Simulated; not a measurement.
# AlGeH₂ (quartet): correlated methods under varied settings at a displaced geometry (v1)

What do other methods and options give for AlGeH₂ (quartet) at this geometry, and how long do they take?

Method: the settings change from run to run; program: unnamed code, Gaussian basis.

23 further runs of the same task are left out: 2 for a known fault of the program, 9 that didn't finish, 12 set aside as unsound or not needed.

## Step 1: What is computed

The geometry is a PBE0/def2-TZVP stationary point (not a proven minimum) with its atoms shifted at random (size 0.040 Å). No spin-orbit coupling is included. The filled d shell of Ge may be among the frozen orbitals whatever the setting's name suggests; the logs give the count.

4 atoms, charge 0, spin multiplicity 4.

Atoms are counted from 1 here; the program's logs count them from 0.

Bond lengths: Ge1–Al2 2.602 Å, Ge1–H3 1.784 Å, Al2–H3 1.825 Å, Al2–H4 1.625 Å. Angles: Al2–Ge1–H3 44.5°, Ge1–Al2–H3 43.3°, Ge1–Al2–H4 103.5°, H3–Al2–H4 146.7°, Ge1–H3–Al2 92.2°.

## Step 2: MP2 on UHF/def2-SVP

in.yaml

```yaml
crystal:
  periodic: [false, false, false]
  atoms:
    - {symbol: Ge, position_ang: [0.000306, -0.025375, 0.732371]}
    - {symbol: Al, position_ang: [-0.000528, 0.076315, -1.867171]}
    - {symbol: H, position_ang: [0.047436, 1.273083, -0.490413]}
    - {symbol: H, position_ang: [-0.055340, -1.487242, -2.307640]}
basis:
  gaussian: {orbitals: def2-SVP}
magnetization: {spin_polarized: true, initial_magnetization: 3}
hamiltonian: {pseudopotentials: {relativity: scalar}}
correlation: {method: mp2, electrons: outside_noble_gas}
```

Launch:

```bash
$ dft run in.yaml --threads 1 --pin off --events-out ev --progress --plain --max-ram 2393MiB
```

Output:

```text
Functional definition: HF
  name "HF"
  cite "Fock, Z. Phys. 61, 126 (1930) doi:10.1007/BF01340294"
  parent pbe
  exchange = exact_x
  correlation = 0
576 factors; integrals over basis functions are off by at most 1.4e-3 eV
mean field evaluation 1: about -63552.5176 eV, gradient 6.6e0 eV
mean field evaluation 2: about -63552.5317 eV, gradient 6.6e0 eV
mean field evaluation 4: about -63553.4100 eV, gradient 8.5e-1 eV
mean field evaluation 8: about -63553.4349 eV, gradient 1.2e-1 eV
mean field -63553.43544367 eV, -2335.5456744890 hartree, gradient 5.4e-6 eV, S^2 3.775424; 0 other end points of the search recorded, 0 dependent functions left out
19 core orbitals not correlated: weight in the atoms' cores, before any rotation towards them, 1.000 or more for the frozen orbitals, at most 0.000 for the correlated occupied ones
reference -63553.43544367 eV, -2335.5456744890 hartree; 6, 3 occupied and 35, 38 virtual orbitals, 576 factors
second order -3.14533574 eV of doubles, -0.00000000 eV of singles
Total energy: -63556.58077941 eV, -2335.6612634454 hartree
Relativity: scalar
```

It took 0.63 s on 1 thread of Arm Neoverse V1, shared host.

From the report: ⟨S²⟩ of the determinant 3.775 (pure quartet: 3.75).

## Step 3: HF/6-31G*

in.yaml

```yaml
crystal:
  periodic: [false, false, false]
  atoms:
    - {symbol: Ge, position_ang: [0.000306, -0.025375, 0.732371]}
    - {symbol: Al, position_ang: [-0.000528, 0.076315, -1.867171]}
    - {symbol: H, position_ang: [0.047436, 1.273083, -0.490413]}
    - {symbol: H, position_ang: [-0.055340, -1.487242, -2.307640]}
basis:
  gaussian: {orbitals: "6-31G*", point_charges: [{charge: 1.00, position_ang: [4.029, 0.067, -0.289]}]}
magnetization: {spin_polarized: false, initial_magnetization: 3}
hamiltonian: {xc: hf}
output: {orbitals: {seedname: orbitals}}
```

Same command.

Output:

```text
Functional definition: HF
  name "HF"
  cite "Fock, Z. Phys. 61, 126 (1930) doi:10.1007/BF01340294"
  parent pbe
  exchange = exact_x
  correlation = 0
539 factors; integrals over basis functions are off by at most 1.0e-3 eV
mean field evaluation 1: about -63076.5787 eV, gradient 6.9e0 eV
mean field evaluation 2: about -63076.5953 eV, gradient 6.9e0 eV
mean field evaluation 4: about -63077.3513 eV, gradient 1.1e0 eV
mean field evaluation 8: about -63077.3687 eV, gradient 1.4e-1 eV
mean field -63077.36928439 eV, -2318.0505658249 hartree, gradient 1.2e-5 eV, S^2 3.750000; 0 other end points of the search recorded, 0 dependent functions left out
reference -63077.36928439 eV, -2318.0505658249 hartree; 25, 22 occupied and 33, 36 virtual orbitals, 539 factors
Total energy: -63077.36928439 eV, -2318.0505658249 hartree
```

Wall time 0.81 s (1 thread of Arm Neoverse V1, shared host).

## Step 4: MP2 on ROHF/cc-pVDZ

in.yaml, as its differences from that of step 3:

```diff
@@ -8,5 +8,7 @@
 basis:
-  gaussian: {orbitals: "6-31G*", point_charges: [{charge: 1.00, position_ang: [4.029, 0.067, -0.289]}]}
+  gaussian: {orbitals: cc-pVDZ}
 magnetization: {spin_polarized: false, initial_magnetization: 3}
-hamiltonian: {xc: hf}
-output: {orbitals: {seedname: orbitals}}
+hamiltonian: {pseudopotentials: {relativity: none}}
+correlation: {method: mp2, electrons: outside_noble_gas}
+scf: {lower_state_search: light}
+output: {forces: true}
```

The command is unchanged.

Output, cut to the lines that bear on the results:

```text
Functional definition: HF
  name "HF"
  cite "Fock, Z. Phys. 61, 126 (1930) doi:10.1007/BF01340294"
  parent pbe
[...]
597 factors; integrals over basis functions are off by at most 9.6e-4 eV
[...]
mean field -63084.68523471 eV, -2318.3194220401 hartree, gradient 2.0e-6 eV, S^2 3.750000; 0 other end points of the search recorded, 0 dependent functions left out
[...]
19 core orbitals not correlated: weight in the atoms' cores, before any rotation towards them, 1.000 or more for the frozen orbitals, at most 0.000 for the correlated occupied ones
reference -63084.68523471 eV, -2318.3194220401 hartree; 6, 3 occupied and 30, 33 virtual orbitals, 597 factors
second order -3.25205795 eV of doubles, -0.07585253 eV of singles
[...]
Total energy: -63088.01314519 eV, -2318.4417204945 hartree
Atom 0 at     0.000306    -0.025375     0.732371 Å, force     0.013170     0.360840    -0.098398 eV/Å
Atom 1 at    -0.000528     0.076315    -1.867171 Å, force    -0.004481    -0.079161    -0.275437 eV/Å
Atom 2 at     0.047436     1.273083    -0.490413 Å, force    -0.015643    -0.454110     0.293942 eV/Å
Atom 3 at    -0.055340    -1.487242    -2.307640 Å, force     0.006953     0.172431     0.079893 eV/Å
Dipole moment:     0.003577     0.099886    -0.078076 e Å
```

Wall time 2.1 s (1 thread of Arm Neoverse V1, shared host).

## Step 5: CASSCF(3,8)/cc-pVDZ

in.yaml, as its differences from that of step 4:

```diff
@@ -10,5 +10,2 @@
 magnetization: {spin_polarized: false, initial_magnetization: 3}
-hamiltonian: {pseudopotentials: {relativity: none}}
-correlation: {method: mp2, electrons: outside_noble_gas}
-scf: {lower_state_search: light}
-output: {forces: true}
+correlation: {active_space: {window: {electrons: 3, orbitals: 8}}}
```

Same command.

Output:

```text
Functional definition: HF
  name "HF"
  cite "Fock, Z. Phys. 61, 126 (1930) doi:10.1007/BF01340294"
  parent pbe
  exchange = exact_x
  correlation = 0
597 factors; integrals over basis functions are off by at most 9.6e-4 eV
mean field evaluation 1: about -63083.8693 eV, gradient 6.9e0 eV
mean field evaluation 2: about -63083.8731 eV, gradient 6.9e0 eV
mean field evaluation 4: about -63084.6668 eV, gradient 9.9e-1 eV
mean field evaluation 8: about -63084.6852 eV, gradient 5.1e-4 eV
mean field -63084.68523471 eV, -2318.3194220401 hartree, gradient 2.0e-6 eV, S^2 3.750000; 0 other end points of the search recorded, 0 dependent functions left out
reference -63084.68523471 eV, -2318.3194220401 hartree; 25, 22 occupied and 30, 33 virtual orbitals, 597 factors
state -63084.88713141 eV, -2318.3268416068 hartree
Total energy: -63084.88713141 eV, -2318.3268416068 hartree
```

It took 4.8 s on 1 thread of Arm Neoverse V1, shared host.

From the report: 56 determinants; active occupations 1.00, 0.99, 0.99, 0.01, 0.01, 0.00, 0.00, 0.00.

## Step 6: HF/cc-pVDZ

in.yaml, as its differences from that of step 5:

```diff
@@ -10,2 +10,4 @@
 magnetization: {spin_polarized: false, initial_magnetization: 3}
-correlation: {active_space: {window: {electrons: 3, orbitals: 8}}}
+hamiltonian: {xc: hf}
+scf: {lower_state_search: light}
+output: {orbitals: {seedname: orbitals}}
```

The command is unchanged.

Output:

```text
Functional definition: HF
  name "HF"
  cite "Fock, Z. Phys. 61, 126 (1930) doi:10.1007/BF01340294"
  parent pbe
  exchange = exact_x
  correlation = 0
597 factors; integrals over basis functions are off by at most 9.6e-4 eV
mean field evaluation 1: about -63083.8693 eV, gradient 6.9e0 eV
mean field evaluation 2: about -63083.8731 eV, gradient 6.9e0 eV
mean field evaluation 4: about -63084.6668 eV, gradient 9.9e-1 eV
mean field evaluation 8: about -63084.6852 eV, gradient 5.1e-4 eV
mean field -63084.68523471 eV, -2318.3194220401 hartree, gradient 1.1e-5 eV, S^2 3.750000; 0 other end points of the search recorded, 0 dependent functions left out
reference -63084.68523471 eV, -2318.3194220401 hartree; 25, 22 occupied and 30, 33 virtual orbitals, 597 factors
Total energy: -63084.68523471 eV, -2318.3194220401 hartree
```

It took 0.84 s on 1 thread of Arm Neoverse V1, shared host.

## Step 7: BCCD on UHF/def2-mTZVP

in.yaml

```yaml
crystal:
  periodic: [false, false, false]
  atoms:
    - {symbol: Ge, position_ang: [0.000306, -0.025375, 0.732371]}
    - {symbol: Al, position_ang: [-0.000528, 0.076315, -1.867171]}
    - {symbol: H, position_ang: [0.047436, 1.273083, -0.490413]}
    - {symbol: H, position_ang: [-0.055340, -1.487242, -2.307640]}
basis:
  gaussian: {orbitals: def2-mTZVP, fitting: {mean_field: def2-universal-jkfit}}
magnetization: {spin_polarized: true, initial_magnetization: 3}
correlation: {method: bccd, electrons: outside_noble_gas, diis_vectors: 4}
scf: {lower_state_search: off}
```

The command is unchanged.

Output, cut to the lines that bear on the results:

```text
Functional definition: HF
  name "HF"
  cite "Fock, Z. Phys. 61, 126 (1930) doi:10.1007/BF01340294"
  parent pbe
[...]
430 factors; integrals over basis functions are off by at most 8.0e-1 eV
[...]
mean field -63085.48507610 eV, -2318.3488156690 hartree, gradient 2.7e-6 eV, S^2 3.775933; 0 other end points of the search recorded, 0 dependent functions left out
19 core orbitals not correlated: weight in the atoms' cores, before any rotation towards them, 1.000 or more for the frozen orbitals, at most 0.000 for the correlated occupied ones
reference -63085.48507610 eV, -2318.3488156690 hartree; 6, 3 occupied and 39, 42 virtual orbitals, 430 factors
second order -2.69286096 eV of doubles, -0.00000000 eV of singles
cycle   1  -3.25146092 eV  change   -5.6e-1 eV  update   7.9e-2
[...]
cycle  12  -3.52898522 eV  change    6.9e-6 eV  update   9.5e-6
Total energy: -63089.01406132 eV, -2318.4785034837 hartree
Checks for a lower state left out: stability, starts, cluster_reference, orbital_swaps, neighbouring_geometries, increment
```

Run time: 1.2 s. Hardware: 1 thread of Arm Neoverse V1, shared host.

From the report: ⟨S²⟩ of the determinant 3.776 (pure quartet: 3.75); correlation -3.5290 eV; largest double amplitude 0.05.

## Step 8: CCSD(T) on UHF/STO-3G

in.yaml, as its differences from that of step 7:

```diff
@@ -8,5 +8,5 @@
 basis:
-  gaussian: {orbitals: def2-mTZVP, fitting: {mean_field: def2-universal-jkfit}}
+  gaussian: {orbitals: STO-3G}
 magnetization: {spin_polarized: true, initial_magnetization: 3}
-correlation: {method: bccd, electrons: outside_noble_gas, diis_vectors: 4}
-scf: {lower_state_search: off}
+correlation: {method: ccsd_t, electrons: all}
+output: {forces: true}
```

Launched as before.

Output, cut to the lines that bear on the results:

```text
Functional definition: HF
  name "HF"
  cite "Fock, Z. Phys. 61, 126 (1930) doi:10.1007/BF01340294"
  parent pbe
[...]
291 factors; integrals over basis functions are off by at most 6.2e-5 eV
[...]
mean field -62360.83822335 eV, -2291.7185350136 hartree, gradient 2.7e-6 eV, S^2 3.774957; 1 other end points of the search recorded, 0 dependent functions left out
determinant -62360.83822335 eV, -2291.7185350136 hartree, with singles and doubles -62362.78748308 eV, -2291.7901689877 hartree
determinant -62357.34832702 eV, -2291.5902836893 hartree, with singles and doubles -62359.45987448 eV, -2291.6678816271 hartree
reference -62360.83822335 eV, -2291.7185350136 hartree; 25, 22 occupied and 4, 7 virtual orbitals, 291 factors
second order -1.34350536 eV of doubles, -0.00000000 eV of singles
cycle   1  -1.94929689 eV  change   -3.7e-5 eV  update   1.6e-3
[...]
cycle  11  -1.95003231 eV  change    3.7e-6 eV  update   1.7e-6
perturbative correction -0.05647120 eV, -0.0020752783 hartree
[...]
Total energy: -62362.84472685 eV, -2291.7922726575 hartree
Atom 0 at     0.000306    -0.025375     0.732371 Å, force     0.018404     0.580764    -1.740945 eV/Å
Atom 1 at    -0.000528     0.076315    -1.867171 Å, force    -0.025716    -0.686359     0.726654 eV/Å
Atom 2 at     0.047436     1.273083    -0.490413 Å, force    -0.030773    -0.904324     0.445131 eV/Å
Atom 3 at    -0.055340    -1.487242    -2.307640 Å, force     0.038084     1.009918     0.569160 eV/Å
Dipole moment:     0.007989     0.254434    -0.607356 e Å
```

It took 4.7 s on 1 thread of Arm Neoverse V1, shared host.

From the report: ⟨S²⟩ of the determinant 3.775 (pure quartet: 3.75); correlation -2.0065 eV; T1 0.010; largest double amplitude 0.07.

## Step 9: CASSCF(5,5)/cc-pVDZ

in.yaml, as its differences from that of step 8:

```diff
@@ -8,5 +8,4 @@
 basis:
-  gaussian: {orbitals: STO-3G}
-magnetization: {spin_polarized: true, initial_magnetization: 3}
-correlation: {method: ccsd_t, electrons: all}
-output: {forces: true}
+  gaussian: {orbitals: cc-pVDZ}
+magnetization: {spin_polarized: false, initial_magnetization: 3}
+correlation: {active_space: {window: {electrons: 5, orbitals: 5}, states: [{multiplicity: 4, weights: [0.5, 1, 1, 0.5]}, {multiplicity: 6, weights: [1]}], root: 2}}
```

Launched as before.

Output:

```text
Functional definition: HF
  name "HF"
  cite "Fock, Z. Phys. 61, 126 (1930) doi:10.1007/BF01340294"
  parent pbe
  exchange = exact_x
  correlation = 0
1081 factors; integrals over basis functions are off by at most 2.3e-7 eV
mean field evaluation 1: about -63083.8695 eV, gradient 6.9e0 eV
mean field evaluation 2: about -63083.8733 eV, gradient 6.9e0 eV
mean field evaluation 4: about -63084.6671 eV, gradient 9.9e-1 eV
mean field evaluation 8: about -63084.6853 eV, gradient 5.0e-4 eV
mean field -63084.68530926 eV, -2318.3194247797 hartree, gradient 1.8e-6 eV, S^2 3.750000; 0 other end points of the search recorded, 0 dependent functions left out
reference -63084.68530926 eV, -2318.3194247797 hartree; 25, 22 occupied and 30, 33 virtual orbitals, 1081 factors
state -63084.37717437 eV, -2318.3081010316 hartree
state -63082.32997741 eV, -2318.2328679308 hartree
state -63082.02665994 eV, -2318.2217212194 hartree
state -63081.90599255 eV, -2318.2172867747 hartree
state -63080.40500836 eV, -2318.1621266229 hartree
Total energy: -63082.02665994 eV, -2318.2217212194 hartree
```

Wall time 3.2 s (1 thread of Arm Neoverse V1, shared host).

From the report: 25 determinants; active occupations (of the averaged states) 1.68, 0.90, 0.85, 0.81, 0.76.

## Step 10: CASSCF(3,7)/cc-pVDZ

in.yaml, as its differences from that of step 9:

```diff
@@ -10,2 +10,3 @@
 magnetization: {spin_polarized: false, initial_magnetization: 3}
-correlation: {active_space: {window: {electrons: 5, orbitals: 5}, states: [{multiplicity: 4, weights: [0.5, 1, 1, 0.5]}, {multiplicity: 6, weights: [1]}], root: 2}}
+correlation: {active_space: {window: {electrons: 3, orbitals: 7}}}
+scf: {lower_state_search: off}
```

The command is unchanged.

Output:

```text
Functional definition: HF
  name "HF"
  cite "Fock, Z. Phys. 61, 126 (1930) doi:10.1007/BF01340294"
  parent pbe
  exchange = exact_x
  correlation = 0
these checks for a lower state are left out or cut short: stability, starts, cluster_reference, orbital_swaps, neighbouring_geometries, increment
597 factors; integrals over basis functions are off by at most 9.6e-4 eV
mean field evaluation 1: about -63083.8693 eV, gradient 6.9e0 eV
mean field evaluation 2: about -63083.8731 eV, gradient 6.9e0 eV
mean field evaluation 4: about -63084.6668 eV, gradient 9.9e-1 eV
mean field evaluation 8: about -63084.6852 eV, gradient 5.1e-4 eV
mean field -63084.68523471 eV, -2318.3194220401 hartree, gradient 2.0e-6 eV, S^2 3.750000; 0 other end points of the search recorded, 0 dependent functions left out
reference -63084.68523471 eV, -2318.3194220401 hartree; 25, 22 occupied and 30, 33 virtual orbitals, 597 factors
state -63084.84576106 eV, -2318.3253212746 hartree
Total energy: -63084.84576106 eV, -2318.3253212746 hartree
Checks for a lower state left out: stability, starts, cluster_reference, orbital_swaps, neighbouring_geometries, increment
```

Run time: 2.3 s. Hardware: 1 thread of Arm Neoverse V1, shared host.

From the report: 35 determinants; active occupations 1.00, 0.99, 0.99, 0.01, 0.01, 0.00, 0.00.

## Step 11: All runs side by side


| level | correlated | functions | energy (eV) | from UCCSDT(Q) (meV) | time |
| --- | --- | --- | --- | --- | --- |
| MP2 on UHF/def2-SVP (relativity set) | outside noble gas | 60 | -63556.5808 |  | 0.63 s |
| HF/6-31G* (beside a point charge) |  | 58 | -63077.3693 |  | 0.81 s |
| MP2 on ROHF/cc-pVDZ | outside noble gas | 55 | -63088.0131 |  | 2.1 s |
| CASSCF(3,8)/cc-pVDZ |  | 55 | -63084.8871 | 4224.8 | 4.8 s |
| HF/cc-pVDZ |  | 55 | -63084.6852 | 4426.7 | 0.84 s |
| BCCD on UHF/def2-mTZVP | outside noble gas | 64 | -63089.0141 |  | 1.2 s |
| CCSD(T) on UHF/STO-3G | all | 29 | -62362.8447 |  | 4.7 s |
| CASSCF(5,5)/cc-pVDZ (excited root 2 of an average) |  | 55 | -63082.0267 |  | 3.2 s |
| CASSCF(3,7)/cc-pVDZ |  | 55 | -63084.8458 | 4266.1 | 2.3 s |

## Step 12: Results

```
quantity                                         value
    runs                                             9
quickest  MP2 on UHF/def2-SVP (relativity set), 0.63 s
 slowest                    CASSCF(3,8)/cc-pVDZ, 4.8 s
```

Total energies in different bases, with other cores or another treatment of relativity can't be set against each other. CASSCF(3,8)/cc-pVDZ took 8 times as long as MP2 on UHF/def2-SVP (relativity set); the jobs differ in more than the method. Hartree-Fock, CASSCF and CASCI lack dynamic correlation by design.
